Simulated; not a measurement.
Write the native input for the program that does the following.

| Item | Value |
| --- | --- |
| Task | single point |
| Functional | PBE |
| Potentials or basis | built-in PAW |
| Cutoff | 420 eV (not typed: the program's choice for these potentials) |
| k mesh | 7 × 7 × 4 |
| Occupations | gaussian, width 0.017 eV |
| Spin | no spin polarisation |

The system is InP.

```xyz
4
Lattice="4.1681 0.0000 0.0000 -2.0841 3.6097 0.0000 0.0000 0.0000 6.8400" Properties=species:S:1:pos:R:3 pbc="T T T"
In    0.0000    2.4065    0.0013
In    2.0841    1.2032    3.4213
P     0.0000    2.4065    2.5637
P     2.0841    1.2032    5.9837
```

Measurements of this composition are mostly on another form, of space group No. 216.

These files were run (other wordings do the same):

input.yaml

```yaml
crystal:
  lattice:
    - [4.1681106533, 0.0, 0.0]
    - [-2.0840553266, 3.6096897115, 0.0]
    - [0.0, 0.0, 6.83999007]
  atoms:
    - { symbol: In, position: [0.3333333333, 0.6666666667, 0.00019625] }
    - { symbol: In, position: [0.6666666667, 0.3333333333, 0.50019625] }
    - { symbol: P, position: [0.3333333333, 0.6666666667, 0.37480475] }
    - { symbol: P, position: [0.6666666667, 0.3333333333, 0.87480475] }
hamiltonian:
  xc: pbe
  pseudopotentials: { kind: paw }
kpoints:
  mp_grid: { grid: [7, 7, 4] }
scf:
  occupations: { method: gaussian, width: 0.017 }
output:
  forces: true
  stress: true
  eigenvalues: true
```

Potentials or basis: built-in PAW.

Run with:

```bash
$ dft run input.yaml --threads 2 --pin off --max-ram 5632MiB --backend cpu --events-out ev --progress --plain --runs-dir out
```

It gave:

The pressure is 1.7 GPa and the band gap on the k mesh is 0.66 eV, direct.

Caveat: odd divisions of the mesh miss points on the zone boundary, where band edges often lie, so the gap on the mesh can be too wide; spin-orbit coupling is left out, which moves the levels of the heavy elements.

It took 2.8 s on 2 threads of Intel(R) Xeon(R) Platinum 8488C (Sapphire Rapids), with other jobs on the host, peak memory 0.38 GiB.
